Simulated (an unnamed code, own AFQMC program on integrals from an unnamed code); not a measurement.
**WSiH2 (septet): quantum Monte Carlo beside coupled cluster at distance W1–Si2 = 4.061 Å, def2-SVP**

How near does AFQMC come to the top of the ladder for WSiH2 (septet)?

The runs use the unnamed code, Gaussian basis, and an in-house AFQMC program on its integrals; all values are calculated; def2-SVP, frozen cores.

The runs, in order: PBE (unrestricted); CCSD(T) on UHF; CCSDT(Q) on UHF; r2SCAN (unrestricted); PBE0 (unrestricted); B3LYP (unrestricted); wB97M-V (unrestricted); B2PLYP (unrestricted); Phaseless AFQMC, CISD trial on UHF; CCSD(T) on ROHF; CCSDT(Q) on ROHF; Phaseless AFQMC, CISD trial on ROHF.

1 further run of the same task is left out (it didn't finish).

## 1. The system

The geometry derives from a PBE0/def2-TZVP stationary point (not a proven minimum). One bond is set to the value named and the two fragments are kept rigid. No spin-orbit coupling is included. Elements past krypton take def2 core potentials.

4 atoms, charge 0, spin multiplicity 7.

Atoms are counted from 1 here; the program's logs count them from 0.

Bond lengths: Si2–H3 1.489 Å, Si2–H4 1.489 Å. Angles: H3–Si2–H4 110.4°.

## 2. PBE (unrestricted)

The input, in.yaml:

```yaml
crystal:
  periodic: [false, false, false]
  atoms:
    - {symbol: W, position_ang: [0.000000, 0.000000, 3.470726]}
    - {symbol: Si, position_ang: [0.000000, 0.000000, -0.590274]}
    - {symbol: H, position_ang: [0.000000, -1.223003, -1.440226]}
    - {symbol: H, position_ang: [0.000000, 1.223003, -1.440226]}
basis:
  gaussian: {orbitals: def2-SVP}
magnetization: {spin_polarized: true, initial_magnetization: 6}
hamiltonian: {xc: {name: PBE}}
output: {orbitals: {seedname: orbitals}}
```

The run is started by

```sh
$ dft run in.yaml --threads 1 --pin off --events-out ev --progress --plain --max-ram 8192MiB --backend cpu
```

Log:

```text
Functional definition: PBE
  name "PBE"
  cite "Perdew, Burke & Ernzerhof, Phys. Rev. Lett. 77, 3865 (1996) doi:10.1103/PhysRevLett.77.3865"
  parent pbe
  parameter kappa = 0.804
  parameter beta = 0.06672455060314922
  exchange = pbe_x(kappa = kappa, mu = beta*pi^2/3)
  correlation = pbe_c(beta = beta)
619 factors; their error is unknown
mean field evaluation 1: about -9720.9453 eV, gradient 1.6e1 eV
mean field evaluation 2: about -9706.6699 eV, gradient 4.0e1 eV
mean field evaluation 4: about -9718.4763 eV, gradient 1.6e1 eV
mean field evaluation 8: about -9723.2267 eV, gradient 1.3e0 eV
mean field evaluation 16: about -9723.2055 eV, gradient 7.6e-4 eV
mean field evaluation 32: about -9723.2241 eV, gradient 1.5e-4 eV
mean field evaluation 64: about -9722.0660 eV, gradient 2.5e-3 eV
mean field evaluation 96: about -9723.2045 eV, gradient 1.5e-1 eV
mean field evaluation 128: about -9721.9803 eV, gradient 9.5e-1 eV
mean field evaluation 160: about -9722.9851 eV, gradient 2.2e0 eV
mean field -9723.22414131 eV, -357.3218965551 hartree, gradient 6.2e-6 eV, S^2 12.153345; 19 other end points of the search recorded, 0 dependent functions left out
reference -9723.22418281 eV, -357.3218980802 hartree; 18, 12 occupied and 42, 48 virtual orbitals, 619 factors
Total energy: -9723.22418281 eV, -357.3218980802 hartree
```

Wall time 14 s (1 thread of AMD EPYC 7R13 (Zen 3), shared host); peak memory 1.6 GiB.

From the report: ⟨S²⟩ of the determinant 12.153 (pure septet: 12.00).

## 3. CCSD(T) on UHF

in.yaml, as its differences from that of step 2:

```diff
@@ -10,3 +10,2 @@
 magnetization: {spin_polarized: true, initial_magnetization: 6}
-hamiltonian: {xc: {name: PBE}}
-output: {orbitals: {seedname: orbitals}}
+correlation: {method: ccsd_t, electrons: outside_noble_gas, hamiltonian_folder: ham}
```

The run is started by

```sh
$ dft run in.yaml --threads 1 --pin off --events-out ev --progress --plain --max-ram 24576MiB --backend cuda --devices 0, --max-vram 18GiB
```

Log (excerpt; [...] marks lines left out):

```text
Functional definition: HF
  name "HF"
  cite "Fock, Z. Phys. 61, 126 (1930) doi:10.1007/BF01340294"
  parent pbe
[...]
589 factors; integrals over basis functions are off by at most 7.8e-4 eV
[...]
mean field -9694.87411344 eV, -356.2800522474 hartree, gradient 1.1e-6 eV, S^2 12.556286; 24 other end points of the search recorded, 0 dependent functions left out
determinant -9694.87411344 eV, -356.2800522474 hartree, with singles and doubles -9699.39581158 eV, -356.4462215889 hartree
determinant -9693.94722067 eV, -356.2459895663 hartree, with singles and doubles -9698.59304576 eV, -356.4167204892 hartree
determinant -9693.73819228 eV, -356.2383079146 hartree, with singles and doubles -9698.43293772 eV, -356.4108366274 hartree
determinant -9693.73357058 eV, -356.2381380702 hartree, with singles and doubles -9698.37169525 eV, -356.4085860078 hartree
[...]
determinant -9692.22911343 eV, -356.1828502898 hartree, with singles and doubles -9696.27848460 eV, -356.3316619354 hartree
determinant -9692.19626399 eV, -356.1816430950 hartree, with singles and doubles -9696.29612249 eV, -356.3323101158 hartree
determinant -9694.65695843 eV, -356.2720719476 hartree, with singles and doubles -9699.47215279 eV, -356.4490270767 hartree
9 core orbitals not correlated: weight in the atoms' cores, before any rotation towards them, 0.999 or more for the frozen orbitals, at most 0.000 for the correlated occupied ones
reference -9694.87411344 eV, -356.2800522474 hartree; 9, 3 occupied and 42, 48 virtual orbitals, 589 factors
second order -3.57149054 eV of doubles, -0.00000000 eV of singles
cycle   1  -4.52344530 eV  change   -1.7e-3 eV  update   1.0e-2
[...]
cycle  20  -4.58258380 eV  change    5.2e-6 eV  update   2.2e-6
perturbative correction -0.08912002 eV, -0.0032751005 hartree
Total energy: -9699.54581727 eV, -356.4517341963 hartree
```

Run time: 18 s. Hardware: 1 × NVIDIA H100 80GB HBM3 with 1 thread of AMD EPYC 7R13 (Zen 3), shared host; peak host memory 1.6 GiB.

From the report: ⟨S²⟩ of the determinant 12.556 (pure septet: 12.00); correlation -4.6717 eV; T1 0.086; largest double amplitude 0.10. The determinant is far from a pure spin state, so its energy mixes those of several spin states (harmless only where they are near-degenerate, as at dissociation).

This run also writes the integrals to the folder ham.

## 4. CCSDT(Q) on UHF

in.yaml, as its differences from that of step 3:

```diff
@@ -10,2 +10,2 @@
 magnetization: {spin_polarized: true, initial_magnetization: 6}
-correlation: {method: ccsd_t, electrons: outside_noble_gas, hamiltonian_folder: ham}
+correlation: {method: ccsdt_q, electrons: outside_noble_gas}
```

Same command.

Log (excerpt; [...] marks lines left out):

```text
Functional definition: HF
  name "HF"
  cite "Fock, Z. Phys. 61, 126 (1930) doi:10.1007/BF01340294"
  parent pbe
[...]
1014 factors; integrals over basis functions are off by at most 2.1e-7 eV
[...]
mean field -9694.87416440 eV, -356.2800541201 hartree, gradient 2.9e-6 eV, S^2 12.556289; 24 other end points of the search recorded, 0 dependent functions left out
determinant -9694.87416440 eV, -356.2800541201 hartree, with singles and doubles -9699.39582750 eV, -356.4462221740 hartree
determinant -9693.94727897 eV, -356.2459917088 hartree, with singles and doubles -9698.59306713 eV, -356.4167212746 hartree
determinant -9693.73824585 eV, -356.2383098831 hartree, with singles and doubles -9698.43296977 eV, -356.4108378049 hartree
determinant -9693.73362412 eV, -356.2381400379 hartree, with singles and doubles -9698.37171652 eV, -356.4085867895 hartree
[...]
determinant -9692.22917964 eV, -356.1828527230 hartree, with singles and doubles -9696.27852152 eV, -356.3316632922 hartree
determinant -9692.19633214 eV, -356.1816455994 hartree, with singles and doubles -9696.29612932 eV, -356.3323103669 hartree
determinant -9694.65700666 eV, -356.2720737203 hartree, with singles and doubles -9699.47216908 eV, -356.4490276752 hartree
9 core orbitals not correlated: weight in the atoms' cores, before any rotation towards them, 0.999 or more for the frozen orbitals, at most 0.000 for the correlated occupied ones
reference -9694.87416440 eV, -356.2800541201 hartree; 9, 3 occupied and 42, 48 virtual orbitals, 1014 factors
second order -3.57147721 eV of doubles, -0.00000000 eV of singles
cycle   1  -4.20279004 eV  change   -6.3e-1 eV  update   6.9e-2
[...]
cycle  51  -4.70772707 eV  change    4.4e-7 eV  update   6.2e-7
perturbative correction -0.00439892 eV, -0.0001616574 hartree
Total energy: -9699.58629040 eV, -356.4532215563 hartree
```

Wall time 25 s (1 × NVIDIA H100 80GB HBM3 with 1 thread of AMD EPYC 7R13 (Zen 3), shared host); peak host memory 1.6 GiB.

From the report: ⟨S²⟩ of the determinant 12.556 (pure septet: 12.00); correlation -4.7121 eV; T1 0.105; largest double amplitude 0.12. The determinant is far from a pure spin state, so its energy mixes those of several spin states (harmless only where they are near-degenerate, as at dissociation).

## 5. r2SCAN (unrestricted)

in.yaml, as its differences from that of step 4:

```diff
@@ -10,2 +10,2 @@
 magnetization: {spin_polarized: true, initial_magnetization: 6}
-correlation: {method: ccsdt_q, electrons: outside_noble_gas}
+hamiltonian: {xc: {name: r2SCAN}}
```

The run is started by

```sh
$ dft run in.yaml --threads 1 --pin off --events-out ev --progress --plain --max-ram 8192MiB --backend cpu
```

Log (excerpt; [...] marks lines left out):

```text
Functional definition: r2SCAN
  name "r2SCAN"
  cite "Furness, Kaplan, Ning, Perdew & Sun, J. Phys. Chem. Lett. 11, 8208 (2020) doi:10.1021/acs.jpclett.0c02405"
  cite "Furness, Kaplan, Ning, Perdew & Sun, J. Phys. Chem. Lett. 11, 9248 (2020) doi:10.1021/acs.jpclett.0c03077"
  parent r2scan
[...]
619 factors; their error is unknown
[...]
mean field -9727.03275684 eV, -357.4618605942 hartree, gradient 1.2e-5 eV, S^2 12.403859; 16 other end points of the search recorded, 0 dependent functions left out
reference -9727.03277509 eV, -357.4618612648 hartree; 18, 12 occupied and 42, 48 virtual orbitals, 619 factors
Total energy: -9727.03277509 eV, -357.4618612648 hartree
```

Wall time 31 s (1 thread of AMD EPYC 7R13 (Zen 3), shared host); peak memory 1.6 GiB.

From the report: ⟨S²⟩ of the determinant 12.404 (pure septet: 12.00).

## 6. PBE0 (unrestricted)

in.yaml, as its differences from that of step 5:

```diff
@@ -10,2 +10,3 @@
 magnetization: {spin_polarized: true, initial_magnetization: 6}
-hamiltonian: {xc: {name: r2SCAN}}
+hamiltonian: {xc: {name: PBE0}}
+output: {orbitals: {seedname: orbitals}}
```

Same command.

Log (excerpt; [...] marks lines left out):

```text
Functional definition: PBE0
  name "PBE0"
  cite "Adamo & Barone, J. Chem. Phys. 110, 6158 (1999) doi:10.1063/1.478522"
  cite "Perdew, Burke & Ernzerhof, Phys. Rev. Lett. 77, 3865 (1996) doi:10.1103/PhysRevLett.77.3865"
  parent pbe
[...]
589 factors; integrals over basis functions are off by at most 7.8e-4 eV
[...]
mean field -9722.96306986 eV, -357.3123023563 hartree, gradient 3.2e-5 eV, S^2 12.303985; 14 other end points of the search recorded, 0 dependent functions left out
reference -9722.96310135 eV, -357.3123035134 hartree; 18, 12 occupied and 42, 48 virtual orbitals, 589 factors
Total energy: -9722.96310135 eV, -357.3123035134 hartree
```

Wall time 17 s (1 thread of AMD EPYC 7R13 (Zen 3), shared host); peak memory 1.6 GiB.

From the report: ⟨S²⟩ of the determinant 12.304 (pure septet: 12.00).

## 7. B3LYP (unrestricted)

in.yaml, as its differences from that of step 6:

```diff
@@ -10,3 +10,2 @@
 magnetization: {spin_polarized: true, initial_magnetization: 6}
-hamiltonian: {xc: {name: PBE0}}
-output: {orbitals: {seedname: orbitals}}
+hamiltonian: {xc: {name: B3LYP}}
```

The command is unchanged.

Log (excerpt; [...] marks lines left out):

```text
Functional definition: B3LYP
  name "B3LYP"
  cite "Stephens, Devlin, Chabalowski & Frisch, J. Phys. Chem. 98, 11623 (1994) doi:10.1021/j100096a001"
  cite "Becke, Phys. Rev. A 38, 3098 (1988) doi:10.1103/PhysRevA.38.3098"
  cite "Lee, Yang & Parr, Phys. Rev. B 37, 785 (1988) doi:10.1103/PhysRevB.37.785"
  cite "Vosko, Wilk & Nusair, Can. J. Phys. 58, 1200 (1980) doi:10.1139/p80-159"
[...]
589 factors; integrals over basis functions are off by at most 7.8e-4 eV
[...]
mean field -9727.56195255 eV, -357.4813081781 hartree, gradient 5.0e-6 eV, S^2 12.144120; 15 other end points of the search recorded, 0 dependent functions left out
reference -9727.56218909 eV, -357.4813168706 hartree; 18, 12 occupied and 42, 48 virtual orbitals, 589 factors
Total energy: -9727.56218909 eV, -357.4813168706 hartree
```

It took 23 s on 1 thread of AMD EPYC 7R13 (Zen 3), shared host; peak memory 1.6 GiB.

From the report: ⟨S²⟩ of the determinant 12.144 (pure septet: 12.00).

## 8. wB97M-V (unrestricted)

in.yaml, as its differences from that of step 7:

```diff
@@ -10,2 +10,3 @@
 magnetization: {spin_polarized: true, initial_magnetization: 6}
-hamiltonian: {xc: {name: B3LYP}}
+hamiltonian: {xc: {name: wB97M-V}}
+output: {orbitals: {seedname: orbitals}}
```

Launched as before.

Log (excerpt; [...] marks lines left out):

```text
Functional definition: wB97M-V
  name "wB97M-V"
  cite "Mardirossian & Head-Gordon, J. Chem. Phys. 144, 214110 (2016) doi:10.1063/1.4952647"
  cite "Becke, J. Chem. Phys. 107, 8554 (1997) doi:10.1063/1.475007"
  cite "Vydrov & Van Voorhis, J. Chem. Phys. 133, 244103 (2010) doi:10.1063/1.3521275"
  # Of w^i u^j: cxij and so on, Table III.
[...]
  gx(w, u) = 1 - cx + cx01*u + cx10*w
  gss(w, u) = css00 + css04*u^4 + css10*w + css20*w^2 + css43*w^4*u^3
  gos(w, u) = cos00 + cos10*w + (cos20 + cos21*u)*w^2 + (cos60 + cos61*u)*w^6
[...]
      + integral(e_c_pw_mod_opposite_spin*gos(b97_w_opposite, b97_u_opposite)) + vv10(b, c)
589 factors; integrals over basis functions are off by at most 7.8e-4 eV
189 factors; integrals over basis functions are off by at most 7.5e-4 eV
[...]
mean field -9723.09152133 eV, -357.3170228609 hartree, gradient 2.5e-5 eV, S^2 12.002009; 1 other end points of the search recorded, 0 dependent functions left out
reference -9723.09156450 eV, -357.3170244473 hartree; 18, 12 occupied and 42, 48 virtual orbitals, 589 factors
Total energy: -9723.09156450 eV, -357.3170244473 hartree
```

Wall time 24 s (1 thread of AMD EPYC 7R13 (Zen 3), shared host); peak memory 1.6 GiB.

From the report: ⟨S²⟩ of the determinant 12.002 (pure septet: 12.00).

## 9. B2PLYP (unrestricted)

in.yaml, as its differences from that of step 8:

```diff
@@ -10,3 +10,3 @@
 magnetization: {spin_polarized: true, initial_magnetization: 6}
-hamiltonian: {xc: {name: wB97M-V}}
-output: {orbitals: {seedname: orbitals}}
+hamiltonian: {xc: {name: B2PLYP}}
+correlation: {electrons: outside_noble_gas}
```

Same command.

Log (excerpt; [...] marks lines left out):

```text
Functional definition: B2PLYP
  name "B2PLYP"
  cite "Grimme, J. Chem. Phys. 124, 034108 (2006) doi:10.1063/1.2148954"
  cite "Becke, Phys. Rev. A 38, 3098 (1988) doi:10.1103/PhysRevA.38.3098"
  cite "Lee, Yang & Parr, Phys. Rev. B 37, 785 (1988) doi:10.1103/PhysRevB.37.785"
[...]
589 factors; integrals over basis functions are off by at most 7.8e-4 eV
[...]
mean field -9715.87392113 eV, -357.0517809456 hartree, gradient 1.4e-6 eV, S^2 12.327821; 7 other end points of the search recorded, 0 dependent functions left out
9 core orbitals not correlated: weight in the atoms' cores, before any rotation towards them, 1.000 or more for the frozen orbitals, at most 0.000 for the correlated occupied ones
reference -9715.87407329 eV, -357.0517865373 hartree; 9, 3 occupied and 42, 48 virtual orbitals, 589 factors
second order -4.56976967 eV of doubles, -0.00000000 eV of singles
Total energy: -9717.10791110 eV, -357.0971292405 hartree
```

It took 14 s on 1 thread of AMD EPYC 7R13 (Zen 3), shared host; peak memory 1.6 GiB.

From the report: ⟨S²⟩ of the determinant 12.328 (pure septet: 12.00).

## 10. Phaseless AFQMC, CISD trial on UHF

It reads the integrals that the CCSD(T) run on this determinant wrote.

The run is started by

```sh
$ afqmc ham --method phaseless --trial cisd --walkers 4000 --populations 20 --least-time 60 --time-step 0.005 --steps-per-block 50 --equilibration-blocks 40 --max-blocks 4000 --target-error 0.00042 --factor-cut 1e-05 --start spin_pure --seed 1534 --release-times 0.24,0.6,1.2,2,3,4.2 --release-step 0.04 --release-every 3 --taylor-order 6
```

Log:

```text
orbitals 51  electrons 9 3  factors 394 of 589
reference energy -356.28005225 Eh
CCSD correlation -0.16840661 Eh in 21 cycles, weight of the determinant in the CISD state 0.7355
energy of the start -356.418944 Eh
 block  time / (1/Eh)  mean weight  energy / Eh
     1     0.250  1.0001  -356.429598
     2     0.500  1.0001  -356.436855
     3     0.750  0.9999  -356.441976
     4     1.000  1.0003  -356.444894
     5     1.250  0.9998  -356.447129
     6     1.500  1.0000  -356.448698
     7     1.750  1.0000  -356.449103
     8     2.000  0.9998  -356.450373
     9     2.250  0.9999  -356.450726
    10     2.500  1.0000  -356.451460
    11     2.750  1.0000  -356.451663
    13     3.250  1.0002  -356.452202
    15     3.750  1.0002  -356.452376
    17     4.250  0.9999  -356.452256
    19     4.750  1.0003  -356.453091
    21     5.250  0.9998  -356.452433
    23     5.750  0.9999  -356.452942
    25     6.250  1.0002  -356.451884
    27     6.750  0.9999  -356.452085
    29     7.250  0.9998  -356.451945
    31     7.750  1.0002  -356.452619
    33     8.250  0.9998  -356.452609
    35     8.750  1.0001  -356.452800
    37     9.250  1.0001  -356.452559
    39     9.750  0.9998  -356.452083
    41    10.250  1.0002  -356.451941
    43    10.750  0.9999  -356.452626
    45    11.250  1.0003  -356.452361
    47    11.750  0.9999  -356.453390
    49    12.250  0.9998  -356.453407
    51    12.750  1.0001  -356.453961
    53    13.250  1.0000  -356.453425
    55    13.750  0.9999  -356.452586
    57    14.250  1.0001  -356.453001
    59    14.750  1.0001  -356.452019
    61    15.250  0.9999  -356.451924
    63    15.750  1.0001  -356.452653
    65    16.250  1.0000  -356.452386
    67    16.750  1.0002  -356.452456
    69    17.250  1.0000  -356.452408
    71    17.750  1.0001  -356.452547
    73    18.250  0.9999  -356.452302
    75    18.750  0.9998  -356.451991
    77    19.250  0.9998  -356.452098
    79    19.750  1.0003  -356.451260
    81    20.250  1.0000  -356.451241
    83    20.750  0.9997  -356.451356
    85    21.250  1.0001  -356.452031
    87    21.750  0.9997  -356.451717
    89    22.250  0.9998  -356.452558
error from the spread of 20 populations
released: time / (1/Eh)  energy / Eh  error  mean overlap
  0.24  -356.452672  0.000118  1.0004
  0.60  -356.453078  0.000146  0.9966
  1.20  -356.453225  0.000162  0.9906
  2.00  -356.453250  0.000199  0.9895
  3.00  -356.453325  0.000252  0.9921
  4.20  -356.452597  0.000477  0.9954
energy -356.452370 +/- 0.000124 Eh
```

Hardware: 1 × NVIDIA H100 80GB HBM3 with 2 threads of AMD EPYC 7R13 (Zen 3), shared host.

Energy -9699.5631 ± 0.0034 eV. Caveats: constraint bias not in the error.

## 11. CCSD(T) on ROHF

in.yaml, as its differences from that of step 9:

```diff
@@ -9,4 +9,3 @@
   gaussian: {orbitals: def2-SVP}
-magnetization: {spin_polarized: true, initial_magnetization: 6}
-hamiltonian: {xc: {name: B2PLYP}}
-correlation: {electrons: outside_noble_gas}
+magnetization: {spin_polarized: false, initial_magnetization: 6}
+correlation: {method: ccsd_t, electrons: outside_noble_gas, hamiltonian_folder: ham}
```

The run is started by

```sh
$ dft run in.yaml --threads 1 --pin off --events-out ev --progress --plain --max-ram 24576MiB --backend cuda --devices 0, --max-vram 18GiB
```

Log (excerpt; [...] marks lines left out):

```text
Functional definition: HF
  name "HF"
  cite "Fock, Z. Phys. 61, 126 (1930) doi:10.1007/BF01340294"
  parent pbe
[...]
589 factors; integrals over basis functions are off by at most 7.8e-4 eV
[...]
mean field -9694.53100124 eV, -356.2674431066 hartree, gradient 1.5e-6 eV, S^2 12.000000; 17 other end points of the search recorded, 0 dependent functions left out
[...]
determinant -9694.53100124 eV, -356.2674431066 hartree, with singles and doubles -9699.36160077 eV, -356.4449643649 hartree
determinant -9693.29908877 eV, -356.2221711582 hartree, with singles and doubles -9698.23693689 eV, -356.4036337298 hartree
determinant -9693.29863305 eV, -356.2221544109 hartree, with singles and doubles -9698.23659968 eV, -356.4036213373 hartree
determinant -9693.28490006 eV, -356.2216497326 hartree, with singles and doubles -9698.27143985 eV, -356.4049016900 hartree
[...]
determinant -9694.35482740 eV, -356.2609688373 hartree, with singles and doubles -9699.36070673 eV, -356.4449315095 hartree
determinant -9694.35482740 eV, -356.2609688373 hartree, with singles and doubles -9699.36191086 eV, -356.4449757604 hartree
determinant -9694.53100124 eV, -356.2674431066 hartree, with singles and doubles -9699.36147662 eV, -356.4449598025 hartree
unrestricted determinant -9694.87411344 eV, -356.2800522474 hartree, S^2 12.5563
9 core orbitals not correlated: weight in the atoms' cores, before any rotation towards them, 1.000 or more for the frozen orbitals, at most 0.000 for the correlated occupied ones
reference -9694.53100124 eV, -356.2674431066 hartree; 9, 3 occupied and 42, 48 virtual orbitals, 589 factors
second order -3.86796051 eV of doubles, -0.00380580 eV of singles
cycle   1  -4.83047380 eV  change    1.6e-6 eV  update   2.9e-6
perturbative correction -0.08869597 eV, -0.0032595168 hartree
Total energy: -9699.45017102 eV, -356.4482192614 hartree
```

Wall time 38 s (1 × NVIDIA H100 80GB HBM3 with 1 thread of AMD EPYC 7R13 (Zen 3), shared host); peak host memory 1.6 GiB.

From the report: correlation -4.9192 eV; T1 0.012; largest double amplitude 0.10.

This run also writes the integrals to the folder ham.

(Continued in part 2 of 2.)
